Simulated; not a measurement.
# Se: stress in a strained cell, part 2 of 2

Se is deformed so: equal xx and yy strain of -2 %. What stress and forces result, by LAPW, PAW and all-electron datasets made for the crystal?

DFT PBEsol; a database cell (COD). «Crystal datasets» are all-electron PAW datasets made for this crystal. The steps go on from the part before.

### 5 All-electron PAW on datasets made for the crystal

Contents of input.yaml:

```yaml
crystal:
  lattice:
    - [4.2788759499, 0.0, 0.0]
    - [-2.139437975, 3.7056152723, 0.0]
    - [0.0, 0.0, 4.9536]
  atoms:
    - { symbol: Se, position: [0.2254, 0.0, 0.3333333333] }
    - { symbol: Se, position: [0.0, 0.2254, 0.6666666667] }
    - { symbol: Se, position: [0.7746, 0.7746, 0.0] }
kpoints:
  mp_grid: { grid: [6, 6, 5] }
scf:
  occupations: { method: fermi_dirac, width: 0.03 }
hamiltonian:
  xc: pbesol
  pseudopotentials: { kind: all_electron, datasets: crystal }
output:
  forces: true
  stress: true
  eigenvalues: true
  efg: { contact_densities: true }
```

On the command line:

```sh
$ dft run input.yaml --threads 1 --pin off --max-ram 6144MiB --backend cpu --events-out ev --progress --plain --runs-dir out
```

What it wrote:

```text
hamiltonian.pseudopotentials.datasets: crystal makes datasets for this crystal and solves the spheres of its atoms anew in each pass: cutoff 200.0 eV, the density's 1000.0 eV; for an error of 0.50 meV an atom under PBE, 1.5 meV for the cell; an energy difference from a run of another recipe may be off by several times the error for the cell, under r2SCAN by more, where some 0.1 meV an atom stays at smaller errors; Se in spheres of 1.169 Å, 6 of its electrons in bands, 10 on its site; only band paths and densities of states list, in semicore columns, the levels of the semicore shells that are solved separately: 3d of Se
Engine: dft
Pseudopotentials: kind: all_electron
Pseudopotential: Se, paw, valence charge 16, recommended cutoff 200 eV (normal), Koelling and Harmon's equation, gaussian nucleus
Functional definition: PBEsol
  exchange = pbesol_x
  correlation = pbesol_c
Crystal: 3 atoms, lattice volume = 78.544 Å³
Basis set: ecut = 200 eV, 527 PW (Γ), exchange–correlation on 48×48×54 points (8 copies of the dense FFT grid, shifted against one another)
Bands: 13, of which v1, the nominal top of the filled ones, is band 9 counted from 1 (8 counted from 0)
Symmetry: 6 space group operations
Space group: P3121 (ITA 152), of the structure as read, at distance tolerance 4.3e-5 Å
k-points: 27 of 180 (time reversal used)
Non-local potential: Se, projectors of the file, l = 0: 1, l = 1: 1
PAW form: soft (Blöchl's): semilocal exchange-correlation on the pseudo side does not see the compensation charge
PAW one-centre angular grid: Se, 110 points (default); XC on its mesh's 1849 points in the sphere
Initial density: superposition of atomic densities (neutral atoms: chi_scale 0, normalization atom)
Initial wavefunctions: pseudopotential atomic-orbital guess
Functional: x = pbesol(κ = 0.804, μ = 0.12345679012345678), c = pbesol(β = 0.046)
iter 1 solved again at ethr=1.91e-3 eV; its pass at ethr=1.00e-1 eV (dr2=3.44e-1 eV) is discarded
SCF iter   1: F=—  HF=-198242.452191 eV  |F-HF|=—  |Δ(HF+E_count)|=         —  Δρ=2.76e-2  dr2=3.58e-1  ethr=1.91e-3  ⟨swp⟩=4.6  Hψ=2174  notcnv=0
preconditioner: auto → Resta (q_TF=auto, 2.134 Å⁻¹)  ε∞=4.3  [insulator: Δε(μ)=1.355 eV  Ē_g=9.821 eV  σ=0.030 eV  W_gap=1.00  n_scr=20 (ndim 8)  ℏωp=17.8 eV  f_vac=0.000  D(μ)=0.00/eV (n_scr^D=0)  ε∞_Penn≈4.3]
SCF iter   2: F=—  HF=-198242.376131 eV  |F-HF|=—  |Δ(HF+E_count)|=   7.61e-2  Δρ=1.44e-2  dr2=1.01e-1  ethr=1.91e-3  ⟨swp⟩=2.0  Hψ=703  notcnv=0
iter 3 solved again at ethr=7.24e-6 eV; its pass at ethr=5.59e-4 eV (dr2=1.30e-3 eV) is discarded
SCF iter   3: F=—  HF=-198242.356790 eV  |F-HF|=—  |Δ(HF+E_count)|=   1.93e-2  Δρ=1.52e-3  dr2=1.35e-3  ethr=7.24e-6  ⟨swp⟩=3.5  Hψ=1855  notcnv=0  defer=9
SCF iter   4: F=—  HF=-198242.357115 eV  |F-HF|=—  |Δ(HF+E_count)|=   3.26e-4  Δρ=6.38e-4  dr2=2.61e-4  ethr=7.24e-6  ⟨swp⟩=2.1  Hψ=612  notcnv=0  defer=2
SCF iter   5: F=—  HF=-198242.357278 eV  |F-HF|=—  |Δ(HF+E_count)|=   1.63e-4  Δρ=7.73e-5  dr2=5.83e-6  ethr=1.45e-6  ⟨swp⟩=2.0  Hψ=604  notcnv=0  defer=1
SCF iter   6: F=—  HF=-198242.357284 eV  |F-HF|=—  |Δ(HF+E_count)|=   5.84e-6  Δρ=3.14e-5  dr2=9.91e-7  ethr=3.24e-8  ⟨swp⟩=3.0  Hψ=719  notcnv=0  defer=1
SCF iter   7: F=-198242.357285 eV  HF=-198242.357285 eV  |F-HF|=2.11e-8  |Δ(HF+E_count)|=   1.26e-6  Δρ=7.16e-6  dr2=5.63e-8  ethr=5.50e-9  ⟨swp⟩=3.1  Hψ=757  notcnv=0  defer=2
SCF 1 converged in 7 iterations: F = -198242.357281 eV  dr2 = 5.63e-8
  Residual-converged pass: ⟨swp⟩=3.9  Hψ=885  notcnv=0  max |occ|·‖R‖ = 6.5e-6 eV (tolerance 6.5e-6 eV)  dr2=5.88e-8  dr2_onsite=5.99e-8  max |Δocc| = 1.8e-13
SCF converged after 7 iterations
Free energy (F): -198242.357281 eV
Harris-Foulkes:  -198242.357281 eV  (|F-HF|=2.11e-8)
Internal energy: -198242.357281 eV  (E = F + TS)
E sigma→0 (E₀):  -198242.357281 eV
Past the cutoff: the bands carry plane waves up to 1.75 times it, of which those up to 1.5 times it add -0.001376 eV an atom, each by itself; the spheres take 0.000053 eV an atom off the energy for waves past 1.75 times it
By the cutoff:   a pressure is off by up to 0.005 GPa (1.2 times the spheres' own share and the shells' term, over an atom's volume, and 0.004 GPa: a bound that held against runs at twice the plane waves)
Past the cutoffs: a stress includes 0.0007 GPa for waves and charges beyond them, in addition to the slope of what the spheres take
In the spheres:  the bands' charges fall short by 2.5e-7 e at most (sound up to 1e-3), those of shells solved beside the bands by 4.2e-8 e (sound up to 5e-4)
Fermi energy:    8.458100 eV
--- Per-component energies (eV) ---
  The terms above E_closure are by the made datasets' own strengths, without shells solved beside the bands.
--- Forces (eV/Å), atoms counted from 1 ---
  atom   1  Se     0.68066816     0.00000000     0.00000000
  atom   2  Se    -0.34033408     0.58947591     0.00000000
  atom   3  Se    -0.34033408    -0.58947591    -0.00000000
  max |Σ_I F_I| component: 1.11e-16 eV/Å
--- Stress (GPa, compression-positive) ---
        1.476003      -0.000000       0.000000
       -0.000000       1.476003      -0.000000
        0.000000      -0.000000       3.580376
  P = ⅓ Tr σ = 2.1775 GPa (21.775 kbar)
  It holds what live shells' own plane waves past their cutoff add
--- PAW observables at the nuclei: V_zz in 10²¹ V/m², potentials from the cell's mean, atoms counted from 1 ---
  atom   1  Se V_zz =   -49.807527   η = 0.3645   by run symmetry: allowed
            electrostatic potential = -4706.347607 V   contact ρ = 262488.480647 e/Å³
  atom   2  Se V_zz =   -49.807527   η = 0.3645   by run symmetry: allowed
            electrostatic potential = -4706.347607 V   contact ρ = 262488.480631 e/Å³
  atom   3  Se V_zz =   -49.807527   η = 0.3645   by run symmetry: allowed
            electrostatic potential = -4706.347607 V   contact ρ = 262488.480631 e/Å³
--- Band table (eV; the first three rows and the last of 27) ---
  k-point 0: bands = ["-8.2466", "-3.9626", "-3.9626", "3.9934", "3.9934", "4.0150", "5.7487", "5.7487", "7.4699", "9.7596", "9.7596"]
  k-point 1: bands = ["-8.0523", "-5.3465", "-2.6040", "3.4627", "4.1255", "4.3093", "5.8050", "6.0740", "7.1747", "9.4306", "9.4637"]
  k-point 2: bands = ["-7.4785", "-6.5560", "-1.6437", "2.9215", "4.3655", "4.4675", "6.0689", "6.5533", "6.5548", "9.0558", "9.1368"]
  k-point 26: bands = ["-6.9415", "-6.1574", "-2.8801", "1.9797", "2.4145", "3.0825", "6.3391", "7.3314", "7.7827", "9.1773", "10.6808"]
```

Run time: 7 s. Hardware: 1 thread of Arm Neoverse V1, shared host; peak memory 0.39 GiB.

Result: pressure 2.18 GPa; gap on the k mesh 1.25 eV; largest force 0.681 eV/Å; Vzz Se1 -49.8 (η = 0.36) (10²¹ V/m²).

### 6 Stress and forces compared

Stress (GPa, compression positive):

```csv
method,xx,yy,zz,yz,xz,xy
LAPW,1.48,1.48,3.58,0.00,0.00,0.00
PAW,1.48,1.48,3.59,0.00,0.00,0.00
crystal datasets,1.48,1.48,3.58,0.00,0.00,0.00
```

Forces (eV/Å):

```csv
atom,LAPW x,LAPW y,LAPW z,PAW x,PAW y,PAW z,crystal datasets x,crystal datasets y,crystal datasets z
Se1,0.680,0.000,0.000,0.685,0.000,0.000,0.681,0.000,0.000
Se2,-0.340,0.589,0.000,-0.343,0.593,0.000,-0.340,0.589,0.000
Se3,-0.340,-0.589,0.000,-0.343,-0.593,0.000,-0.340,-0.589,0.000
```

| method | pressure (GPa) | gap on the k mesh (eV) | largest force (eV/Å) | Vzz Se1 (10²¹ V/m²) | SCF cycles, all passes |
| --- | --- | --- | --- | --- | --- |
| LAPW | 2.18 | 1.25 | 0.680 | – | 8 |
| PAW | 2.19 | 1.24 | 0.685 | -49.39 | 6 |
| crystal datasets | 2.18 | 1.25 | 0.681 | -49.81 | 7 |

### 7 Summary of results

What follows sums up all 2 parts.

| quantity | value |
| --- | --- |
| pressure | LAPW 2.18, PAW 2.19, crystal datasets 2.18 GPa |
| largest shear or deviatoric stress (LAPW) | 1.40 GPa |

What this shows: The largest part of the stress beyond the pressure is 1.40 GPa in size, in the zz component; the atoms are carried along and not relaxed. No run of the undeformed cell stands beside it, so the pressure holds what the given cell had before the change. PAW: stress within 0.01 GPa of LAPW, forces within 5 meV/Å. Crystal datasets: stress within 0.01 GPa of LAPW, forces within 1 meV/Å.
